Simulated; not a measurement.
# TiNi: further runs on the relaxed cell, part 3 of 4

This session takes TiNi and sets out to relax it again with other functionals.

DFT PBE, scalar-relativistic, plane waves, PAW. Steps at another level of theory say so in their titles or inputs.

## 4. The cell under LDA

Input file input.yaml:

```yaml
crystal:
  lattice:
    - [2.9207982306, 0.0, -0.2548600331]
    - [0.0, 4.0151764851, 0.0]
    - [-1.0614170442, 0.0, 4.8142969079]
  atoms:
    - { symbol: Ti, position: [0.3565033068, 0.75, 0.7141726799] }
    - { symbol: Ti, position: [0.6434966932, 0.25, 0.2858273201] }
    - { symbol: Ni, position: [0.9144301652, 0.25, 0.8297181499] }
    - { symbol: Ni, position: [0.0855698348, 0.75, 0.1702818501] }
basis:
  ecutwfc: 420
kpoints:
  mp_grid: { grid: [14, 10, 10] }
hamiltonian:
  xc: lda
scf:
  occupations: { method: gaussian, width: 0.1 }
output:
  forces: true
  stress: true
  eigenvalues: true
relax:
  adjacent_minimum: "off"
  f_tol: 0.005
  max_steps: 50
  cell: { stress_tol: 0.05 }
```

The run is started by

```
> dft run input.yaml --threads 2 --pin off --max-ram 5120MiB --backend cpu --events-out ev --progress --plain --runs-dir out
```

The log of the run:

```text
Warning: RAYON_NUM_THREADS=2 ignored (pool sized by the plan → 2); use --threads N
Engine: dft, x86_64-unknown-linux-gnu
Pseudopotentials: kind: paw
Pseudopotential: Ti, paw, valence charge 12, recommended cutoff 420 eV (normal), Ti.paw
Pseudopotential: Ni, paw, valence charge 18, recommended cutoff 420 eV (normal), Ni.paw
Functional definition: SPW92
  exchange = slater_x
  correlation = pw_c
Crystal: 4 atoms, lattice volume = 55.374 Å³
Basis set: ecut = 420 eV, 1083 PW (Γ)
Bands: 36, of which v1, the nominal top of the filled ones, is band 30 counted from 1 (29 counted from 0)
Symmetry: 4 space group operations
Space group: P21/m (ITA 11), of the structure as read, at distance tolerance 3.8e-5 Å
k-points: 432 of 1400
Non-local potential: Ti, projectors of the file, l = 0: 3, l = 1: 2, l = 2: 3, l = 3: 1
Non-local potential: Ni, projectors of the file, l = 0: 3, l = 1: 2, l = 2: 3, l = 3: 1
PAW form: soft (Blöchl's): semilocal exchange-correlation on the pseudo side does not see the compensation charge
PAW frozen core: Ti, regenerated for the run's functional, and the local potential with it (the file was generated under x = pbe(κ = 0.804, μ = 0.2195149727645171), c = pbe(β = 0.06672455060314922))
PAW frozen core: Ni, regenerated for the run's functional, and the local potential with it (the file was generated under x = pbe(κ = 0.804, μ = 0.2195149727645171), c = pbe(β = 0.06672455060314922))
PAW one-centre angular grid: Ti, 590 points (default); XC on 64 Gauss nodes
PAW one-centre angular grid: Ni, 590 points (default); XC on 64 Gauss nodes
Initial density: superposition of atomic densities (neutral atoms: chi_scale 0, normalization atom), corrected by the library's trained network
Initial wavefunctions: pseudopotential atomic-orbital guess
Functional: x = slater, c = lda
SCF iter   1: F=—  HF=-16448.980646 eV  |F-HF|=—  |Δ(HF+E_count)|=         —  Δρ=2.01e-2  dr2=1.11e-1  ethr=1.77e-3  ⟨swp⟩=3.5  Hψ=47279  notcnv=0
preconditioner: auto → Kerker (q_TF=auto, 2.765 Å⁻¹)  [metal: Δε(μ)=0.009 eV  Ē_g=3.688 eV  σ=0.100 eV  W_gap=0.05  n_scr=22 (ndim 8)  ℏωp=26.4 eV  f_vac=0.000  D(μ)=2.03/eV (n_scr^D=12)]
SCF iter   2: F=—  HF=-16448.961876 eV  |F-HF|=—  |Δ(HF+E_count)|=   1.88e-2  Δρ=4.70e-3  dr2=1.16e-2  ethr=1.86e-4  ⟨swp⟩=2.1  Hψ=26091  notcnv=0  defer=326
SCF iter   3: F=—  HF=-16448.959714 eV  |F-HF|=—  |Δ(HF+E_count)|=   2.16e-3  Δρ=2.38e-3  dr2=3.89e-3  ethr=1.93e-5  ⟨swp⟩=1.1  Hψ=15271  notcnv=0  defer=326
SCF iter   4: F=—  HF=-16448.958773 eV  |F-HF|=—  |Δ(HF+E_count)|=   9.41e-4  Δρ=5.82e-4  dr2=2.90e-4  ethr=6.49e-6  ⟨swp⟩=2.1  Hψ=21009  notcnv=0  defer=326
SCF iter   5: F=—  HF=-16448.958712 eV  |F-HF|=—  |Δ(HF+E_count)|=   6.14e-5  Δρ=1.47e-4  dr2=1.24e-5  ethr=4.84e-7  ⟨swp⟩=2.0  Hψ=22700  notcnv=0  defer=326
SCF iter   6: F=—  HF=-16448.958712 eV  |F-HF|=—  |Δ(HF+E_count)|=   4.09e-7  Δρ=5.46e-5  dr2=1.21e-6  ethr=2.07e-8  ⟨swp⟩=2.0  Hψ=25403  notcnv=0  defer=326
SCF iter   7: F=-16448.958712 eV  HF=-16448.958712 eV  |F-HF|=1.04e-7  |Δ(HF+E_count)|=   4.58e-8  Δρ=1.55e-5  dr2=9.37e-8  ethr=1.67e-10  ⟨swp⟩=6.0  Hψ=62985  notcnv=0
SCF 1 converged in 7 iterations: F = -16448.958712 eV  dr2 = 9.37e-8
relax step   1: F+E_penalty+E_count = -16448.95871204 eV  Δ(F+E_penalty+E_count) = +0.000e0 eV  max|allowed force component| = 1.823e-1 eV/Å  Δτ_max = 0.0000 Å  P = -11.901 GPa  Ω = 55.374 Å³  (7 SCF iters, dr2 threshold 1.00e-7 eV, accepted)
Crystal: 4 atoms, lattice volume = 51.351 Å³
Basis set: ecut = 420 eV, 1011 PW (Γ)
Initial density: handed on by an earlier stage of this run
Initial wavefunctions: those handed on with the density
iter 1 solved again at ethr=4.74e-4 eV; its pass at ethr=3.10e-3 eV (dr2=2.85e-1 eV) is discarded
SCF iter   1: F=—  HF=-16449.136183 eV  |F-HF|=—  |Δ(HF+E_count)|=         —  Δρ=2.64e-2  dr2=2.88e-1  ethr=4.74e-4  ⟨swp⟩=1.0  Hψ=73970  notcnv=0
preconditioner: auto → Kerker (q_TF=auto, 2.800 Å⁻¹)  [metal: Δε(μ)=0.004 eV  Ē_g=3.941 eV  σ=0.100 eV  W_gap=0.02  n_scr=14 (ndim 8)  ℏωp=27.4 eV  f_vac=0.000  D(μ)=2.09/eV (n_scr^D=12)]
SCF iter   2: F=—  HF=-16449.116249 eV  |F-HF|=—  |Δ(HF+E_count)|=   1.99e-2  Δρ=6.50e-3  dr2=2.59e-2  ethr=4.74e-4  ⟨swp⟩=2.0  Hψ=17929  notcnv=0
SCF iter   3: F=—  HF=-16449.113554 eV  |F-HF|=—  |Δ(HF+E_count)|=   2.69e-3  Δρ=2.60e-3  dr2=4.31e-3  ethr=4.31e-5  ⟨swp⟩=1.2  Hψ=15752  notcnv=0
SCF iter   4: F=—  HF=-16449.113351 eV  |F-HF|=—  |Δ(HF+E_count)|=   2.02e-4  Δρ=7.12e-4  dr2=1.44e-4  ethr=7.19e-6  ⟨swp⟩=1.8  Hψ=19533  notcnv=0
SCF iter   5: F=—  HF=-16449.113368 eV  |F-HF|=—  |Δ(HF+E_count)|=   1.61e-5  Δρ=1.16e-4  dr2=7.66e-6  ethr=2.40e-7  ⟨swp⟩=2.0  Hψ=26806  notcnv=0
SCF iter   6: F=—  HF=-16449.113365 eV  |F-HF|=—  |Δ(HF+E_count)|=   2.27e-6  Δρ=3.02e-5  dr2=7.08e-7  ethr=1.28e-8  ⟨swp⟩=2.0  Hψ=22259  notcnv=0
SCF iter   7: F=-16449.113365 eV  HF=-16449.113365 eV  |F-HF|=4.35e-8  |Δ(HF+E_count)|=   2.06e-7  Δρ=1.07e-5  dr2=3.76e-8  ethr=6.67e-10  ⟨swp⟩=5.5  Hψ=66050  notcnv=0
SCF 2 converged in 7 iterations: F = -16449.113365 eV  dr2 = 3.76e-8
relax step   2: F+E_penalty+E_count = -16449.11336499 eV  Δ(F+E_penalty+E_count) = -1.547e-1 eV  max|allowed force component| = 1.346e-1 eV/Å  Δτ_max = 0.0152 Å  P = -0.082 GPa  Ω = 51.351 Å³  energy of the carried Pulay correction = +2.211e-3 eV  (7 SCF iters, dr2 threshold 4.00e-7 eV, accepted)
Crystal: 4 atoms, lattice volume = 51.420 Å³
Basis set: ecut = 420 eV, 1009 PW (Γ)
iter 1 solved again at ethr=1.22e-5 eV; its pass at ethr=3.10e-3 eV (dr2=7.30e-3 eV) is discarded
SCF iter   1: F=—  HF=-16449.116609 eV  |F-HF|=—  |Δ(HF+E_count)|=         —  Δρ=2.90e-3  dr2=7.07e-3  ethr=1.22e-5  ⟨swp⟩=2.1  Hψ=66963  notcnv=0
preconditioner: auto → Kerker (q_TF=auto, 2.799 Å⁻¹)  [metal: Δε(μ)=0.007 eV  Ē_g=4.004 eV  σ=0.100 eV  W_gap=0.04  n_scr=14 (ndim 8)  ℏωp=27.4 eV  f_vac=0.000  D(μ)=2.02/eV (n_scr^D=12)]
SCF iter   2: F=—  HF=-16449.115933 eV  |F-HF|=—  |Δ(HF+E_count)|=   6.76e-4  Δρ=1.31e-3  dr2=2.16e-3  ethr=1.18e-5  ⟨swp⟩=1.0  Hψ=15552  notcnv=0
SCF iter   3: F=—  HF=-16449.115527 eV  |F-HF|=—  |Δ(HF+E_count)|=   4.06e-4  Δρ=5.33e-4  dr2=2.03e-4  ethr=3.59e-6  ⟨swp⟩=2.1  Hψ=21340  notcnv=0
SCF iter   4: F=—  HF=-16449.115491 eV  |F-HF|=—  |Δ(HF+E_count)|=   3.51e-5  Δρ=2.31e-4  dr2=1.99e-5  ethr=3.38e-7  ⟨swp⟩=2.0  Hψ=22699  notcnv=0
SCF iter   5: F=—  HF=-16449.115488 eV  |F-HF|=—  |Δ(HF+E_count)|=   3.50e-6  Δρ=4.08e-5  dr2=9.72e-7  ethr=3.32e-8  ⟨swp⟩=2.1  Hψ=21293  notcnv=0
SCF iter   6: F=-16449.115488 eV  HF=-16449.115488 eV  |F-HF|=3.80e-8  |Δ(HF+E_count)|=   1.91e-7  Δρ=1.14e-5  dr2=7.48e-8  ethr=6.67e-10  ⟨swp⟩=5.2  Hψ=65870  notcnv=0
SCF 3 converged in 6 iterations: F = -16449.115488 eV  dr2 = 7.48e-8
relax step   3: F+E_penalty+E_count = -16449.11548772 eV  Δ(F+E_penalty+E_count) = -2.123e-3 eV  max|allowed force component| = 2.114e-2 eV/Å  Δτ_max = 0.0131 Å  P = -0.081 GPa  Ω = 51.420 Å³  energy of the carried Pulay correction = +2.172e-3 eV  (6 SCF iters, dr2 threshold 4.00e-7 eV, accepted)
Crystal: 4 atoms, lattice volume = 51.433 Å³
Basis set: ecut = 420 eV, 1015 PW (Γ)
iter 1 solved again at ethr=6.52e-7 eV; its pass at ethr=3.10e-3 eV (dr2=3.91e-4 eV) is discarded
SCF iter   1: F=—  HF=-16449.115821 eV  |F-HF|=—  |Δ(HF+E_count)|=         —  Δρ=6.95e-4  dr2=3.83e-4  ethr=6.52e-7  ⟨swp⟩=2.0  Hψ=70014  notcnv=0
preconditioner: auto → Kerker (q_TF=auto, 2.799 Å⁻¹)  [metal: Δε(μ)=0.006 eV  Ē_g=3.998 eV  σ=0.100 eV  W_gap=0.04  n_scr=14 (ndim 8)  ℏωp=27.4 eV  f_vac=0.000  D(μ)=2.03/eV (n_scr^D=12)]
SCF iter   2: F=—  HF=-16449.115785 eV  |F-HF|=—  |Δ(HF+E_count)|=   3.61e-5  Δρ=3.13e-4  dr2=1.14e-4  ethr=6.38e-7  ⟨swp⟩=1.0  Hψ=15552  notcnv=0
SCF iter   3: F=—  HF=-16449.115766 eV  |F-HF|=—  |Δ(HF+E_count)|=   1.97e-5  Δρ=1.11e-4  dr2=1.05e-5  ethr=1.90e-7  ⟨swp⟩=2.1  Hψ=20377  notcnv=0
SCF iter   4: F=—  HF=-16449.115764 eV  |F-HF|=—  |Δ(HF+E_count)|=   1.65e-6  Δρ=6.22e-5  dr2=1.32e-6  ethr=1.74e-8  ⟨swp⟩=2.0  Hψ=21177  notcnv=0
iter 5 did not close the SCF: its close was put off for the readings that it lacked (scf_convergence_deferred on its scf_iter line)
SCF iter   5: F=-16449.115764 eV  HF=-16449.115764 eV  |F-HF|=4.96e-8  |Δ(HF+E_count)|=   2.31e-7  Δρ=1.06e-5  dr2=6.64e-8  ethr=2.21e-9  ⟨swp⟩=2.0  Hψ=24772  notcnv=0
SCF iter   6: F=-16449.115764 eV  HF=-16449.115764 eV  |F-HF|=1.77e-9  |Δ(HF+E_count)|=   1.39e-8  Δρ=2.49e-6  dr2=3.45e-9  ethr=1.11e-10  ⟨swp⟩=2.1  Hψ=48625  notcnv=0
SCF 4 converged in 6 iterations: F = -16449.115764 eV  dr2 = 3.45e-9
relax step   4: F+E_penalty+E_count = -16449.11576361 eV  Δ(F+E_penalty+E_count) = -2.759e-4 eV  max|allowed force component| = 8.603e-3 eV/Å  Δτ_max = 0.0024 Å  P = -0.030 GPa  Ω = 51.433 Å³  energy of the carried Pulay correction = +2.165e-3 eV  (6 SCF iters, dr2 threshold 4.00e-7 eV, accepted)
Crystal: 4 atoms, lattice volume = 51.440 Å³
Basis set: ecut = 420 eV, 1019 PW (Γ)
iter 1 solved again at ethr=4.60e-8 eV; its pass at ethr=3.10e-3 eV (dr2=2.76e-5 eV) is discarded
SCF iter   1: F=—  HF=-16449.115878 eV  |F-HF|=—  |Δ(HF+E_count)|=         —  Δρ=3.31e-4  dr2=3.04e-5  ethr=4.60e-8  ⟨swp⟩=3.0  Hψ=85052  notcnv=0
preconditioner: auto → Kerker (q_TF=auto, 2.799 Å⁻¹)  [metal: Δε(μ)=0.020 eV  Ē_g=3.995 eV  σ=0.100 eV  W_gap=0.11  n_scr=14 (ndim 8)  ℏωp=27.4 eV  f_vac=0.000  D(μ)=2.06/eV (n_scr^D=12)]
SCF iter   2: F=—  HF=-16449.115871 eV  |F-HF|=—  |Δ(HF+E_count)|=   7.20e-6  Δρ=1.80e-4  dr2=1.20e-5  ethr=4.60e-8  ⟨swp⟩=1.0  Hψ=15552  notcnv=0
SCF iter   3: F=—  HF=-16449.115868 eV  |F-HF|=—  |Δ(HF+E_count)|=   3.25e-6  Δρ=2.82e-5  dr2=3.46e-7  ethr=1.99e-8  ⟨swp⟩=2.0  Hψ=21589  notcnv=0
iter 4 did not close the SCF: its close was put off for the readings that it lacked (scf_convergence_deferred on its scf_iter line)
SCF iter   4: F=-16449.115868 eV  HF=-16449.115868 eV  |F-HF|=6.31e-8  |Δ(HF+E_count)|=   3.89e-8  Δρ=1.43e-5  dr2=6.69e-8  ethr=5.77e-10  ⟨swp⟩=2.1  Hψ=24597  notcnv=0
iter 5 did not close the SCF: its close was put off for the readings that it lacked (scf_convergence_deferred on its scf_iter line)
SCF iter   5: F=-16449.115868 eV  HF=-16449.115868 eV  |F-HF|=5.78e-9  |Δ(HF+E_count)|=   1.04e-8  Δρ=4.69e-6  dr2=7.13e-9  ethr=1.12e-10  ⟨swp⟩=2.0  Hψ=21298  notcnv=0
SCF iter   6: F=-16449.115868 eV  HF=-16449.115868 eV  |F-HF|=2.22e-10  |Δ(HF+E_count)|=   1.22e-9  Δρ=9.62e-7  dr2=3.46e-10  ethr=1.19e-11  ⟨swp⟩=2.0  Hψ=48731  notcnv=0
SCF 5 converged in 6 iterations: F = -16449.115868 eV  dr2 = 3.46e-10
relax step   5: F+E_penalty+E_count = -16449.11586794 eV  Δ(F+E_penalty+E_count) = -1.043e-4 eV  max|allowed force component| = 8.764e-3 eV/Å  Δτ_max = 0.0015 Å  P = -0.008 GPa  Ω = 51.440 Å³  energy of the carried Pulay correction = +2.160e-3 eV  (6 SCF iters, dr2 threshold 1.56e-7 eV, accepted)
Crystal: 4 atoms, lattice volume = 51.441 Å³
iter 1 solved again at ethr=1.85e-8 eV; its pass at ethr=3.10e-3 eV (dr2=1.11e-5 eV) is discarded
SCF iter   1: F=—  HF=-16449.115887 eV  |F-HF|=—  |Δ(HF+E_count)|=         —  Δρ=1.51e-4  dr2=1.12e-5  ethr=1.85e-8  ⟨swp⟩=2.0  Hψ=61843  notcnv=0
preconditioner: auto → Kerker (q_TF=auto, 2.799 Å⁻¹)  [metal: Δε(μ)=0.017 eV  Ē_g=3.996 eV  σ=0.100 eV  W_gap=0.10  n_scr=14 (ndim 8)  ℏωp=27.4 eV  f_vac=0.000  D(μ)=2.05/eV (n_scr^D=12)]
SCF iter   2: F=—  HF=-16449.115886 eV  |F-HF|=—  |Δ(HF+E_count)|=   1.49e-6  Δρ=7.86e-5  dr2=3.62e-6  ethr=1.85e-8  ⟨swp⟩=1.0  Hψ=15552  notcnv=0
SCF iter   3: F=—  HF=-16449.115884 eV  |F-HF|=—  |Δ(HF+E_count)|=   1.90e-6  Δρ=1.70e-5  dr2=1.69e-7  ethr=6.04e-9  ⟨swp⟩=2.1  Hψ=21705  notcnv=0
SCF iter   4: F=—  HF=-16449.115884 eV  |F-HF|=—  |Δ(HF+E_count)|=   2.55e-8  Δρ=9.11e-6  dr2=2.60e-8  ethr=2.82e-10  ⟨swp⟩=2.0  Hψ=25145  notcnv=0
iter 5 did not close the SCF: its close was put off for the readings that it lacked (scf_convergence_deferred on its scf_iter line)
SCF iter   5: F=-16449.115884 eV  HF=-16449.115884 eV  |F-HF|=9.42e-10  |Δ(HF+E_count)|=   4.73e-9  Δρ=1.47e-6  dr2=1.38e-9  ethr=4.33e-11  ⟨swp⟩=2.0  Hψ=22651  notcnv=0
SCF iter   6: F=-16449.115884 eV  HF=-16449.115884 eV  |F-HF|=7.64e-11  |Δ(HF+E_count)|=  3.82e-10  Δρ=4.30e-7  dr2=1.29e-10  ethr=2.31e-12  ⟨swp⟩=2.4  Hψ=48507  notcnv=0
SCF 6 converged in 6 iterations: F = -16449.115884 eV  dr2 = 1.29e-10
relax step   6: F+E_penalty+E_count = -16449.11588362 eV  Δ(F+E_penalty+E_count) = -1.569e-5 eV  max|allowed force component| = 3.705e-4 eV/Å  Δτ_max = 0.0010 Å  P = +0.000 GPa  Ω = 51.441 Å³  energy of the carried Pulay correction = +2.160e-3 eV  (6 SCF iters, dr2 threshold 4.80e-9 eV, accepted)
Initial wavefunctions: pseudopotential atomic-orbital guess (no wavefunctions were taken with the density)
iter 1 solved again at ethr=6.63e-8 eV; its pass at ethr=3.10e-3 eV (dr2=3.98e-5 eV) is discarded
SCF iter   1: F=—  HF=-16449.114265 eV  |F-HF|=—  |Δ(HF+E_count)|=         —  Δρ=1.44e-4  dr2=2.66e-6  ethr=6.63e-8  ⟨swp⟩=3.1  Hψ=94508  notcnv=0
SCF iter   2: F=—  HF=-16449.114264 eV  |F-HF|=—  |Δ(HF+E_count)|=   1.06e-6  Δρ=1.35e-4  dr2=3.97e-6  ethr=4.44e-9  ⟨swp⟩=2.0  Hψ=21325  notcnv=0
SCF iter   3: F=—  HF=-16449.114263 eV  |F-HF|=—  |Δ(HF+E_count)|=   3.34e-7  Δρ=6.21e-5  dr2=1.06e-6  ethr=4.44e-9  ⟨swp⟩=2.0  Hψ=21183  notcnv=0
SCF iter   4: F=—  HF=-16449.114263 eV  |F-HF|=—  |Δ(HF+E_count)|=   1.41e-7  Δρ=4.66e-6  dr2=4.29e-9  ethr=1.76e-9  ⟨swp⟩=2.0  Hψ=21007  notcnv=0
SCF iter   5: F=—  HF=-16449.114263 eV  |F-HF|=—  |Δ(HF+E_count)|=   2.92e-8  Δρ=2.81e-6  dr2=4.52e-9  ethr=7.15e-12  ⟨swp⟩=2.0  Hψ=28666  notcnv=0
SCF iter   6: F=—  HF=-16449.114263 eV  |F-HF|=—  |Δ(HF+E_count)|=  2.62e-10  Δρ=8.71e-7  dr2=2.82e-10  ethr=7.15e-12  ⟨swp⟩=1.7  Hψ=15999  notcnv=0
SCF iter   7: F=-16449.114263 eV  HF=-16449.114263 eV  |F-HF|=0.00e0  |Δ(HF+E_count)|=  5.82e-11  Δρ=8.67e-8  dr2=3.12e-12  ethr=1.00e-12  ⟨swp⟩=3.0  Hψ=60125  notcnv=0
SCF 7 converged in 7 iterations: F = -16449.114263 eV  dr2 = 3.12e-12
relax step   7: F+E_penalty+E_count = -16449.11426311 eV  Δ(F+E_penalty+E_count) = +1.621e-3 eV  max|allowed force component| = 3.048e-4 eV/Å  Δτ_max = 0.0000 Å  P = -0.033 GPa  Ω = 51.441 Å³  stress off target by 3.99e-2 GPa  SCF on the basis re-selected at this cell (its energy is not comparable with the rows above)  (7 SCF iters)
basis re-selected at this cell: Δ(F+E_penalty+E_count) = +1.621e-3 eV, ΔP = -0.033 GPa vs the last step (what re-selecting the basis moved, of the pressure what is left beyond the Pulay correction that the steps carried, after the strain that the cell walked since its last selection, with what the two solves' SCF thresholds leave and, on support functions, any second-order correction that the steps lacked; it is no measure of the basis error at this ecutwfc). This SCF's stress stands 3.99e-2 GPa from its target on what of the cell is left free (relax.cell.stress_tol is 5.00e-2 GPa) and its largest allowed force component is 3.05e-4 eV/Å (relax.f_tol is 5.00e-3 eV/Å): within both
SCF converged after 7 iterations
Free energy (F): -16449.114263 eV
Harris-Foulkes:  -16449.114263 eV  (|F-HF|=0.00e0)
Internal energy: -16449.103990 eV  (E = F + TS)
E sigma→0 (E₀):  -16449.109127 eV
Entropy (-TS):   -0.010273 eV (-2.568 meV/atom)
Fermi energy:    16.759167 eV
--- Per-component energies (eV) ---
  E_band       = -867.204547
  E_kinetic    = 1119.489691
  E_local      = -9287.883779  (includes V_loc(G=0)·N_el)
  E_nonlocal   = 1291.787804
  E_hartree    = 3931.260547
  E_xc         = -367.152095
  E_vxc        = -468.383030  (∫ρ·V_xc dr)
  E_paw        = -5118.612168  (= ΣΔE_a)
  E_vpaw       = -1384.737519  (= ΣTr[D̂ρ^β])
  E_aug_tail   = 0.001093  (compensation charges beyond the density's cutoff)
  E_ewald      = -8019.515226
  E_core_change = 1.520142  (= ΣΔE_core)
  E_smearing   = -0.010273  (= −TS)
  E_closure    = 0.000000  (closes the sum)
  Σ components = -16449.114263   (vs F -16449.114263, Δ=0.00e0)
--- Forces (eV/Å), atoms counted from 1 ---
  atom   1  Ti     0.00000397    -0.00000000    -0.00024602
  atom   2  Ti    -0.00000397     0.00000000     0.00024602
  atom   3  Ni     0.00009873    -0.00000000    -0.00030481
  atom   4  Ni    -0.00009873     0.00000000     0.00030481
  max |Σ_I F_I| component: 5.42e-20 eV/Å
--- Stress (GPa, compression-positive) ---
       -0.039307      -0.000000       0.002813
       -0.000000      -0.032448       0.000000
        0.002813       0.000000      -0.026664
  P = ⅓ Tr σ = -0.0328 GPa (-0.328 kbar)
--- Band table (eV; the first three rows and the last of 432) ---
  k-point 0: bands = ["-86.1762", "-86.1656", "-47.0762", "-47.0162", "-47.0136", "-46.9796", "-46.9273", "-46.9173", "-39.5837", "-39.5362", "-16.2413", "-16.2029", "-16.0797", "-15.9966", "-15.9595", "-15.9182", "8.8619", "12.3442", "12.7384", "12.7517", "12.9499", "13.9596", "14.3351", "14.5128", "14.5609", "14.7371", "14.9423", "14.9771", "16.1499", "16.8760", "17.2504", "17.3226", "18.5402", "18.5436", "18.8331", "19.2504"]
  k-point 1: bands = ["-86.1762", "-86.1656", "-47.0762", "-47.0162", "-47.0136", "-46.9798", "-46.9273", "-46.9173", "-39.5827", "-39.5370", "-16.2386", "-16.1991", "-16.0825", "-16.0023", "-15.9602", "-15.9174", "8.9433", "12.3761", "12.6787", "12.7763", "12.9245", "13.9459", "14.2801", "14.5207", "14.5271", "14.7551", "14.9375", "14.9397", "16.1182", "16.8632", "17.2396", "17.3401", "18.1817", "18.5856", "18.8922", "19.2582"]
  k-point 2: bands = ["-86.1762", "-86.1656", "-47.0762", "-47.0160", "-47.0136", "-46.9802", "-46.9273", "-46.9173", "-39.5799", "-39.5390", "-16.2311", "-16.1878", "-16.0903", "-16.0186", "-15.9620", "-15.9153", "9.1815", "12.3612", "12.5477", "12.8736", "12.8850", "13.9130", "14.1263", "14.4257", "14.5616", "14.7941", "14.8279", "14.9181", "16.0526", "16.8405", "17.1818", "17.3913", "17.7679", "18.6964", "19.0566", "19.1290"]
  k-point 431: bands = ["-86.1692", "-86.1692", "-47.0568", "-47.0568", "-46.9817", "-46.9817", "-46.9478", "-46.9478", "-39.5046", "-39.5046", "-16.3918", "-16.3918", "-16.1239", "-16.1239", "-16.0401", "-16.0401", "12.4807", "12.4807", "12.8618", "12.8618", "13.8628", "13.8628", "13.9721", "13.9721", "14.7680", "14.7680", "15.8444", "15.8444", "16.4462", "16.4462", "16.8101", "16.8101", "17.4621", "17.4621", "19.3501", "19.3501"]
--- Relaxed structure (6 steps of the walk, 6 accepted, 1 SCFs on fresh bases) ---
  F+E_penalty+E_count = -16449.11426311 eV   max|allowed force component| = 3.048e-4 eV/Å   (the final SCF, on the basis selected at the relaxed cell)
  cell:  # Å, volume = 51.4406 Å³
    - [2.842223627721947, -1.705287265744707e-18, -0.24718010200543242]
    - [-5.758797638948666e-19, 3.922039702121368, 2.0266028657029776e-17]
    - [-1.0298131754623903, 2.445170917395278e-17, 4.704176199575614]
  atoms:
    - { symbol: Ti, position: [0.3567181211668209, 0.75, 0.714247965439882] }
    - { symbol: Ti, position: [0.643281878833179, 0.25, 0.28575203456011805] }
    - { symbol: Ni, position: [0.9143603808200036, 0.25, 0.8293803932864767] }
    - { symbol: Ni, position: [0.08563961917999642, 0.75, 0.1706196067135233] }
```

Run time: 2.2 min. Hardware: 2 threads of Intel Xeon at 2.70GHz, shared host; peak memory 0.91 GiB.

Step by step:

| step | E - E(step 1) (eV/cell) | largest force component (eV/Å) | pressure (GPa) | volume (Å³) |
| --- | --- | --- | --- | --- |
| 1 | 0.0000 | 0.1823 | -11.90 | 55.37 |
| 2 | -0.1547 | 0.1346 | -0.08 | 51.35 |
| 3 | -0.1568 | 0.0211 | -0.08 | 51.42 |
| 4 | -0.1571 | 0.0086 | -0.03 | 51.43 |
| 5 | -0.1572 | 0.0088 | -0.01 | 51.44 |
| 6 | -0.1572 | 0.0004 | 0.00 | 51.44 |
| 7 | -0.1556 | 0.0003 | -0.03 | 51.44 |

Step 1 is the start. Step 7 repeats the geometry before it on a plane-wave basis chosen anew for that cell, so its energy need not be comparable with the rows above.

|  | before | after | change |
| --- | --- | --- | --- |
| a (Å) | 2.932 | 2.853 | -2.7 % |
| b (Å) | 4.015 | 3.922 | -2.3 % |
| c (Å) | 4.930 | 4.816 | -2.3 % |
| β (°) | 107.42 | 107.32 | -0.1 % |
| volume (Å³/atom) | 13.84 | 12.86 | -7.1 % |
| shortest distance (Å) | 2.544 | 2.482 | -2.5 % |
| space group (0.01 Å) | P2_1/m | P2_1/m | same |

The run keeps the 4 symmetry operations of the start, so it could not have lowered the symmetry.

(Part 3 of 4 ends here.)
